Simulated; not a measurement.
# TiO: relaxation and properties, part 4 of 4

The task, for TiO: find the equilibrium cell and compute bands, density of states and charges.

DFT r2SCAN, scalar-relativistic, plane waves, PAW. Earlier steps stand in the parts before.

## Step 5: Bands, states and charges

input.yaml reads:

```yaml
crystal:
  lattice:
    - [4.6479503761, -2.0646396729, 0.0042394798]
    - [4.6479503761, 2.0646396729, 0.0042394798]
    - [-1.7501595542, 0.0, 5.5638772403]
  atoms:
    - { symbol: Ti, position: [0.0, 0.0, 0.5] }
    - { symbol: Ti, position: [0.3412079354, 0.3412079354, 0.1772371432] }
    - { symbol: Ti, position: [0.6587920646, 0.6587920646, 0.8227628568] }
    - { symbol: Ti, position: [0.3549984939, 0.3549984939, 0.6721870109] }
    - { symbol: Ti, position: [0.6450015061, 0.6450015061, 0.3278129891] }
    - { symbol: O, position: [0.1741654183, 0.1741654183, 0.3467723575] }
    - { symbol: O, position: [0.8258345817, 0.8258345817, 0.6532276425] }
    - { symbol: O, position: [0.176435543, 0.176435543, 0.8308740579] }
    - { symbol: O, position: [0.823564457, 0.823564457, 0.1691259421] }
    - { symbol: O, position: [0.5, 0.5, 0.0] }
basis:
  ecutwfc: 500
kpoints:
  mp_grid: { grid: [10, 10, 6] }
  band_path:
    path:
      - [[0.0, 0.0, 0.0], [-0.30417924, 0.30417924, 0.0]]
      - [[-0.69582076, -0.30417924, 0.0], [-0.5, -0.5, 0.0], [0.0, 0.0, 0.0], [-0.5, -0.5, 0.5], [-0.72165581, -0.27834419, 0.5]]
      - [[-0.27834419, 0.27834419, 0.5], [0.0, 0.0, 0.5], [0.0, 0.0, 0.0]]
      - [[-0.5, 0.0, 0.5], [0.0, 0.0, 0.0], [-0.5, 0.0, 0.0]]
    npoints: 14
hamiltonian:
  xc: r2scan
scf:
  occupations: { method: gaussian, width: 0.1 }
  n_extra_bands: 25
output:
  forces: true
  stress: true
  eigenvalues: true
  populations: true
  dos: { projected: true, de: 0.02, nscf_kmesh: { grid: [15, 15, 9] } }
  bader: true
  write_density: true
  write_potential: true
  elf: true
  volumetric_format: npy
```

On the command line:

```sh
$ dft run input.yaml --threads 2 --pin off --max-ram 5120MiB --backend cpu --events-out ev --progress --plain --runs-dir out
```

Standard output:

```text
Warning: RAYON_NUM_THREADS=2 ignored (pool sized by the plan → 2); use --threads N
scf.n_extra_bands = 25 over 45 filled bands (N_el = 90.0): the run solves 70 bands
Engine: dft, x86_64-unknown-linux-gnu
Pseudopotentials: kind: paw
Pseudopotential: Ti, paw, valence charge 12, recommended cutoff 500 eV (meta_gga), Ti.paw
Pseudopotential: O, paw, valence charge 6, recommended cutoff 500 eV (meta_gga), O.paw
Functional definition: r2SCAN
  parameter k0 = 0.174
  parameter k1 = 0.065
  parameter a1 = 4.9479
  exchange = r2scan_x(k0 = k0, k1 = k1, a1 = a1)
  correlation = r2scan_c
Crystal: 10 atoms, lattice volume = 106.816 Å³
Basis set: ecut = 500 eV, 2709 PW (Γ), exchange–correlation on 160×160×180 points (64 copies of the dense FFT grid, shifted against one another)
Bands: 70, of which v1, the nominal top of the filled ones, is band 45 counted from 1 (44 counted from 0)
Symmetry: 4 space group operations
Space group: C2/m (ITA 12), of the structure as read, at distance tolerance 4.7e-5 Å
k-points: 172 of 600
Non-local potential: Ti, projectors of the file, l = 0: 3, l = 1: 2, l = 2: 3, l = 3: 1
Non-local potential: O, projectors of the file, l = 0: 2, l = 1: 2, l = 2: 1
PAW form: soft (Blöchl's): semilocal exchange-correlation on the pseudo side does not see the compensation charge
PAW frozen core: Ti, regenerated for the run's functional (the file was generated under x = pbe(κ = 0.804, μ = 0.2195149727645171), c = pbe(β = 0.06672455060314922))
PAW frozen core: O, regenerated for the run's functional (the file was generated under x = pbe(κ = 0.804, μ = 0.2195149727645171), c = pbe(β = 0.06672455060314922))
PAW one-centre angular grid: Ti, 590 points (default); XC on 160 Gauss nodes
PAW one-centre angular grid: O, 302 points (default); XC on 160 Gauss nodes
Initial density: superposition of atomic densities (neutral atoms: chi_scale 0, normalization atom), corrected by the library's trained network
Initial wavefunctions: pseudopotential atomic-orbital guess
Functional: x = r2scan, c = r2scan; τ floored in thin density (d = 2e-4 eV/Å³)
SCF iter   1: F=—  HF=-15379.092711 eV  |F-HF|=—  |Δ(HF+E_count)|=         —  Δρ=2.76e-2  dr2=1.22e0  dr2_τ=5.01e-1  ethr=1.77e-3  ⟨swp⟩=5.2  Hψ=47512  notcnv=0  defer=429
preconditioner: auto → LDOS  [metal: Δε(μ)=0.015 eV  Ē_g=12.338 eV  σ=0.100 eV  W_gap=0.08  n_scr=36 (ndim 8)  ℏωp=25.4 eV  f_vac=0.023  D(μ)=1.90/eV (n_scr^D=10)  β→1.0]
SCF iter   2: F=—  HF=-15379.899533 eV  |F-HF|=—  |Δ(HF+E_count)|=   8.07e-1  Δρ=4.91e-2  dr2=4.67e0  dr2_τ=1.99e-1  ethr=1.35e-3  ⟨swp⟩=2.9  Hψ=22246  notcnv=0  defer=3095  recentre
SCF iter   3: F=—  HF=-15379.355901 eV  |F-HF|=—  |Δ(HF+E_count)|=   5.44e-1  Δρ=9.40e-3  dr2=1.45e-1  dr2_τ=2.53e-3  ethr=1.35e-3  ⟨swp⟩=3.8  Hψ=24967  notcnv=0  defer=3010
SCF iter   4: F=—  HF=-15379.342032 eV  |F-HF|=—  |Δ(HF+E_count)|=   1.39e-2  Δρ=1.45e-3  dr2=1.87e-3  dr2_τ=2.17e-4  ethr=1.62e-4  ⟨swp⟩=1.9  Hψ=13717  notcnv=0  defer=2942
SCF iter   5: F=—  HF=-15379.341869 eV  |F-HF|=—  |Δ(HF+E_count)|=   1.63e-4  Δρ=3.61e-4  dr2=1.65e-4  dr2_τ=1.51e-5  ethr=2.08e-6  ⟨swp⟩=2.0  Hψ=16158  notcnv=0  defer=2942
SCF iter   6: F=—  HF=-15379.341862 eV  |F-HF|=—  |Δ(HF+E_count)|=   7.35e-6  Δρ=1.52e-4  dr2=2.10e-5  dr2_τ=3.23e-6  ethr=1.83e-7  ⟨swp⟩=2.0  Hψ=12559  notcnv=0  defer=2942
SCF iter   7: F=—  HF=-15379.341852 eV  |F-HF|=—  |Δ(HF+E_count)|=   1.01e-5  Δρ=5.37e-5  dr2=2.43e-6  dr2_τ=2.03e-7  ethr=2.33e-8  ⟨swp⟩=1.7  Hψ=12211  notcnv=0  defer=2945
SCF iter   8: F=—  HF=-15379.341852 eV  |F-HF|=—  |Δ(HF+E_count)|=   8.22e-7  Δρ=1.78e-5  dr2=1.81e-7  dr2_τ=2.33e-8  ethr=2.70e-9  ⟨swp⟩=2.0  Hψ=12247  notcnv=0  defer=2945
SCF iter   9: F=-15379.341852 eV  HF=-15379.341852 eV  |F-HF|=1.54e-9  |Δ(HF+E_count)|=   8.98e-8  Δρ=4.15e-6  dr2=1.14e-8  dr2_τ=1.08e-9  ethr=1.11e-10  ⟨swp⟩=14.3  Hψ=77931  notcnv=0
SCF 1 converged in 9 iterations: F = -15379.341852 eV  dr2 = 1.14e-8
NSCF: frozen V_eff on 130 k-points
NSCF: frozen V_eff on 544 k-points
SCF converged after 9 iterations
Free energy (F): -15379.341852 eV
Harris-Foulkes:  -15379.341852 eV  (|F-HF|=1.54e-9)
Internal energy: -15379.330759 eV  (E = F + TS)
E sigma→0 (E₀):  -15379.336306 eV
Entropy (-TS):   -0.011093 eV (-1.109 meV/atom)
Fermi energy:    14.893134 eV
--- Per-component energies (eV) ---
  E_band       = -753.148658
  E_kinetic    = 2262.314276
  E_local      = -5364.314296  (includes V_loc(G=0)·N_el)
  E_nonlocal   = 271.756698
  E_hartree    = 2143.376533
  E_xc         = -839.719977
  E_vxc        = -1203.324849  (∫ρ·V_xc dr)
  E_paw        = -6084.520928  (= ΣΔE_a)
  E_vpaw       = -1085.857027  (= ΣTr[D̂ρ^β])
  E_aug_tail   = 0.005642  (compensation charges beyond the density's cutoff)
  E_vtau       = 79.516519  (kinetic-family band-sum trace: ∫τ·v_τ [+ j·A + Jᵃ·Aᵃ] dr)
  E_ewald      = -7766.801716
  E_core_change = -1.426990  (= ΣΔE_core)
  E_smearing   = -0.011093  (= −TS)
  E_closure    = -0.000000  (closes the sum)
  Σ components = -15379.341852   (vs F -15379.341852, Δ=0.00e0)
--- Forces (eV/Å), atoms counted from 1 ---
  atom   1  Ti     0.00000000     0.00000000     0.00000000
  atom   2  Ti     0.00201410     0.00000000    -0.00121779
  atom   3  Ti    -0.00201410     0.00000000     0.00121779
  atom   4  Ti     0.00020576     0.00000000     0.00042050
  atom   5  Ti    -0.00020576     0.00000000    -0.00042050
  atom   6  O     -0.00083784     0.00000000    -0.00004791
  atom   7  O      0.00083784     0.00000000     0.00004791
  atom   8  O     -0.00032368     0.00000000     0.00027951
  atom   9  O      0.00032368     0.00000000    -0.00027951
  atom  10  O      0.00000000     0.00000000     0.00000000
  max |Σ_I F_I| component: 5.42e-19 eV/Å
--- Stress (GPa, compression-positive) ---
        0.001594       0.000000      -0.003731
        0.000000       0.001543       0.000000
       -0.003735       0.000000       0.009311
  P = ⅓ Tr σ = 0.0041 GPa (0.041 kbar)
--- Band table (eV; the first three rows and the last of 172) ---
  k-point 0: bands = ["-45.3283", "-45.2736", "-45.1566", "-45.1561", "-44.5109", "-21.0145", "-20.8022", "-20.7326", "-20.6318", "-20.6227", "-20.5861", "-20.5488", "-20.5295", "-20.4269", "-20.2526", "-20.2145", "-20.0184", "-19.9505", "-19.8788", "-19.3420", "-7.7688", "-6.9492", "-6.9083", "-6.7349", "-6.3499", "6.8827", "7.0509", "7.0905", "7.1921", "7.2921", "7.5725", "8.0272", "8.4305", "8.5573", "8.7304", "8.8872", "9.1888", "9.6633", "9.8292", "9.9855", "11.5800", "12.8336", "14.1748", "14.2558", "14.2790", "14.9241", "15.4037", "15.5386", "15.8068", "15.8359", "16.3330", "16.6165", "16.7023", "16.8197", "16.8796", "17.3192", "17.3572", "17.5289", "17.6638", "17.8043", "18.1000", "18.2610", "18.3193", "18.5677", "18.5987", "19.4409", "22.3493", "22.7201", "23.7261", "24.4977"]
  k-point 1: bands = ["-45.3246", "-45.2765", "-45.1605", "-45.1531", "-44.5108", "-20.9906", "-20.7906", "-20.7306", "-20.6408", "-20.6291", "-20.5823", "-20.5482", "-20.5104", "-20.4459", "-20.2529", "-20.2280", "-20.0281", "-19.9599", "-19.8774", "-19.3421", "-7.7146", "-6.9880", "-6.8812", "-6.7561", "-6.3734", "6.9613", "7.0916", "7.1374", "7.2160", "7.3956", "7.6033", "8.0389", "8.2495", "8.6298", "8.6998", "8.9299", "9.0806", "9.6228", "9.7372", "9.7679", "11.7266", "12.9842", "14.1222", "14.3027", "14.3283", "14.9454", "15.3926", "15.4576", "15.6975", "15.8737", "16.3954", "16.4982", "16.7256", "16.8025", "16.9111", "17.2223", "17.3025", "17.6203", "17.7015", "17.7805", "17.8630", "18.1158", "18.4594", "18.6253", "18.9265", "19.3717", "21.7088", "23.3100", "23.6152", "24.5124"]
  k-point 2: bands = ["-45.3149", "-45.2848", "-45.1636", "-45.1515", "-44.5108", "-20.9284", "-20.7887", "-20.7260", "-20.6408", "-20.6343", "-20.5755", "-20.5476", "-20.5003", "-20.4621", "-20.2859", "-20.2349", "-20.0463", "-19.9784", "-19.8750", "-19.3424", "-7.5775", "-7.0790", "-6.8503", "-6.7894", "-6.4208", "7.1186", "7.1960", "7.2723", "7.2751", "7.5533", "7.7741", "8.0256", "8.0590", "8.4011", "8.7354", "8.9209", "9.1243", "9.2476", "9.4993", "9.6123", "11.9216", "13.3100", "14.1186", "14.3311", "14.3645", "15.0403", "15.2496", "15.3452", "15.6307", "15.9999", "16.1696", "16.5146", "16.5988", "16.8820", "17.0808", "17.0849", "17.1992", "17.3552", "17.7004", "17.7393", "17.9378", "18.1460", "18.3371", "18.8817", "19.2453", "19.4332", "20.8596", "23.4511", "23.9986", "24.5411"]
  k-point 171: bands = ["-45.3019", "-45.2722", "-45.1807", "-45.1591", "-44.5125", "-20.8521", "-20.7634", "-20.7338", "-20.7228", "-20.6870", "-20.5305", "-20.5294", "-20.5026", "-20.3795", "-20.3421", "-20.1506", "-20.1325", "-19.9756", "-19.9326", "-19.3420", "-7.2241", "-7.1650", "-7.0606", "-6.7523", "-6.4878", "6.6249", "6.9609", "7.4442", "7.4495", "7.4732", "7.7071", "8.2001", "8.3381", "8.6885", "8.9391", "9.0468", "9.2166", "9.3124", "9.4111", "9.4804", "11.8110", "13.2898", "13.3148", "13.9063", "14.0825", "14.5045", "14.8823", "15.5839", "15.5867", "16.6295", "16.8007", "16.8197", "16.8596", "16.8960", "17.1929", "17.2519", "17.2596", "17.4986", "17.5733", "17.7730", "17.8216", "17.9382", "18.1487", "18.5093", "19.1230", "20.2486", "21.4604", "21.7487", "23.9270", "24.0934"]
--- Löwdin populations: 10 sites ---
  site symbol       q [e]
     0     Ti     11.3556
     1     Ti     11.1168
     2     Ti     11.1168
     3     Ti     11.1464
     4     Ti     11.1464
     5      O      6.7346
     6      O      6.7346
     7      O      6.7491
     8      O      6.7491
     9      O      6.6986
  spilling = 0.005023 (of n_electrons = 90.000000)
--- Bader charges: 10 sites ---
  site symbol  charge [e]  shift [e]
     0     Ti      1.0384     0.0000
     1     Ti      1.5015     0.0003
     2     Ti      1.5015     0.0003
     3     Ti      1.4554     0.0004
     4     Ti      1.4554     0.0004
     5      O     -1.4073     0.0002
     6      O     -1.4073     0.0002
     7      O     -1.3979     0.0000
     8      O     -1.3979     0.0000
     9      O     -1.3420     0.0011
  estimated error of the sums over rays = 5.8e-4 e
```

Run time: 9.9 min. Hardware: 2 threads of Intel Xeon at 2.50GHz (Skylake/Cascade Lake), shared host; peak memory 2.9 GiB.

By site:

```csv
atom,Löwdin electrons,Bader charge (e),Bader volume (Å³)
Ti1,11.36,+1.04,11.3
Ti2,11.12,+1.50,9.6
Ti3,11.12,+1.50,9.6
Ti4,11.15,+1.46,9.6
Ti5,11.15,+1.46,9.6
O6,6.73,-1.41,11.1
O7,6.73,-1.41,11.1
O8,6.75,-1.40,11.3
O9,6.75,-1.40,11.3
O10,6.70,-1.34,12.3
```

The Löwdin counts miss 0.45 of the 90 electrons, which the atomic orbitals do not span, so they are no charges.

bands.tsv at the labelled points (eV, zero at the Fermi level; the bands nearest the Fermi level):

| point | band 42 | band 43 | band 44 | band 45 | band 46 | band 47 | band 48 | band 49 |
| --- | --- | --- | --- | --- | --- | --- | --- | --- |
| Γ | -2.06 | -0.72 | -0.64 | -0.61 | 0.03 | 0.51 | 0.65 | 0.91 |
| C | -1.62 | -0.73 | -0.73 | -0.60 | 0.58 | 0.81 | 1.19 | 1.62 |
| C2 | -1.62 | -0.73 | -0.73 | -0.60 | 0.58 | 0.81 | 1.19 | 1.62 |
| Y2 | -2.07 | -2.05 | -1.16 | -0.46 | 0.34 | 0.56 | 0.80 | 0.91 |
| Γ | -2.06 | -0.72 | -0.64 | -0.61 | 0.03 | 0.51 | 0.65 | 0.91 |
| M2 | -1.60 | -1.58 | -0.99 | -0.81 | -0.39 | -0.01 | 0.69 | 0.69 |
| D | -1.20 | -0.77 | -0.65 | 0.08 | 0.45 | 0.88 | 1.05 | 1.30 |
| D2 | -1.20 | -0.77 | -0.65 | 0.08 | 0.45 | 0.88 | 1.05 | 1.30 |
| A | -1.41 | -0.73 | -0.54 | -0.52 | 0.19 | 0.23 | 0.33 | 0.92 |
| Γ | -2.06 | -0.72 | -0.64 | -0.61 | 0.03 | 0.51 | 0.65 | 0.91 |
| L2 | -1.20 | -0.84 | -0.66 | 0.13 | 0.83 | 0.98 | 1.20 | 1.23 |
| Γ | -2.06 | -0.72 | -0.64 | -0.61 | 0.03 | 0.51 | 0.65 | 0.91 |
| V2 | -1.09 | -1.07 | -0.60 | -0.42 | 0.58 | 0.87 | 1.10 | 1.67 |

States per cell in windows of 1 eV, from dos.tsv and pdos.tsv (zero at the Fermi level):

```
from  to  total  Ti 3d  O 2p
  -8  -7   9.91   1.74  7.61
  -7  -6   8.49   1.31  6.89
  -6  -5   6.55   0.62  5.76
  -5  -4   0.45   0.03  0.41
  -4  -3   0.16   0.09  0.01
  -3  -2   1.48   0.85  0.12
  -2  -1   3.62   3.21  0.15
  -1   0   4.72   4.22  0.29
   0   1   6.11   5.45  0.50
   1   2  10.03   9.18  0.69
   2   3  11.08   9.94  0.63
   3   4   9.05   7.27  1.03
   4   5   4.33   2.99  0.84
   5   6   1.61   0.51  0.24
```

Below -8 eV lie 55 or so more states.

The maps below are laid out on this run's own conventional cell (a, b, c = 9.296, 4.129, 5.833 Å).

Density in a lattice plane of the grid's cell (edges 9.30 and 5.83 Å, at 0.000 of the third edge), which holds Ti and O.

Values in e/Å³, 8 rows by 12 columns:
```
 0.03  0.31  5.76  1.51  0.20  0.69  1.27  0.85  8.70  1.03  0.13  0.07
 0.08  0.63  3.74  0.57  4.59  3.14  0.28  1.99  6.24  0.50  2.65  0.53
 1.72  0.61  0.22  0.48  8.67  1.91  0.23  0.26  0.26  1.40  6.72  0.59
10.16  1.17  0.51  0.52  0.43  0.22  0.19  0.22  0.43  0.52  0.51  1.17
 1.72  0.59  6.72  1.40  0.26  0.26  0.23  1.91  8.67  0.48  0.22  0.61
 0.08  0.53  2.65  0.50  6.24  1.99  0.28  3.14  4.59  0.57  3.74  0.63
 0.03  0.07  0.13  1.03  8.70  0.85  1.27  0.69  0.20  1.51  5.76  0.31
 0.01  0.04  0.29  0.45  0.33  0.94  7.60  0.94  0.33  0.45  0.29  0.04
```
Columns run along the first of these edges and rows up along the second, over one cell in 12 and 8 even steps from the bottom left corner. Atoms in the plane (fractional): Ti at (1.00, 0.50), Ti at (0.34, 0.18), Ti at (0.66, 0.82), Ti at (0.35, 0.67), Ti at (0.65, 0.33), O at (0.17, 0.35), O at (0.83, 0.65), O at (0.18, 0.83), O at (0.82, 0.17), O at (0.50, 1.00).

ELF in the same plane.

Ten even steps from ' ' (0.00) to '@' (0.82):
```
    ++@@@@@@@@==..--%%@@@@@@..**##**--          
  ::%%@@--**@@--..::..--++..++==  **==..**##++..
  ..%%@@@@@@==::##**##::::::******++::@@@@@@%%::
  ....++##--..##....##::==::..--::..@@%%--@@%%  
**##==    ....######::::++++==--::==@@@@%%@@..++
  ++==..##%%==  ::..--******--..::  ==%%##..==++
**++..@@%%@@@@==::--==++++::::######....    ==##
    %%@@--%%@@..::--..::==::##....##..--##++....
  ::%%@@@@@@::++******::::::##**##::==@@@@@@%%..
  ..++##**..==**  ==++..++--..::..--@@**--@@%%::
            --**##**..@@@@@@%%--..==@@@@@@@@++  
      ::****::......@@%%::%%@@......::****::    
```
Columns run along the first of these edges and rows up along the second, over one cell in 24 and 12 even steps from the bottom left corner. Atoms in the plane (fractional): Ti at (1.00, 0.50), Ti at (0.34, 0.18), Ti at (0.66, 0.82), Ti at (0.35, 0.67), Ti at (0.65, 0.33), O at (0.17, 0.35), O at (0.83, 0.65), O at (0.18, 0.83), O at (0.82, 0.17), O at (0.50, 1.00).

Both are smooth fields of the valence electrons: close to the nuclei they are not physical.

Outside the cores ELF peaks at 0.83 in the shell around O, 0.6 Å from O; 0.61 between the atoms, 1.6 Å from Ti.

## Step 6: What came out

What follows sums up all 4 parts. Changes of volume or cell count from the first structure of part 1.

```
                                                               quantity                                                                       value
                                            relaxed cell (conventional)  a = 9.296 Å, b = 4.129 Å, c = 5.833 Å, α = 90.00°, β = 107.41°, γ = 90.00°
                                                   space group (0.01 Å)                                                               C2/m (No. 12)
                                                                 volume                                                               10.68 Å³/atom
formation energy (elements from runs with the same settings, not shown)                                                               -2.76 eV/atom
                                                                    gap                                                                none (metal)
                                              states at the Fermi level                                                        1.82 per eV per cell
                                                          Bader charges                                       Ti +1.04 to +1.50, O -1.41 to -1.34 e
```

In words: The relaxed volume is 1.1 % smaller than at the start. The start is a reported cell, which holds thermal expansion that this zero-temperature run lacks. There is no gap at this level. Of the projected weight within 0.25 eV of the Fermi level, the largest part is Ti 3d (89 %). Bader charges go up to 1.5 e. A spin-polarised run here lost its starting moments, which speaks against magnetism, though one start doesn't rule it out.
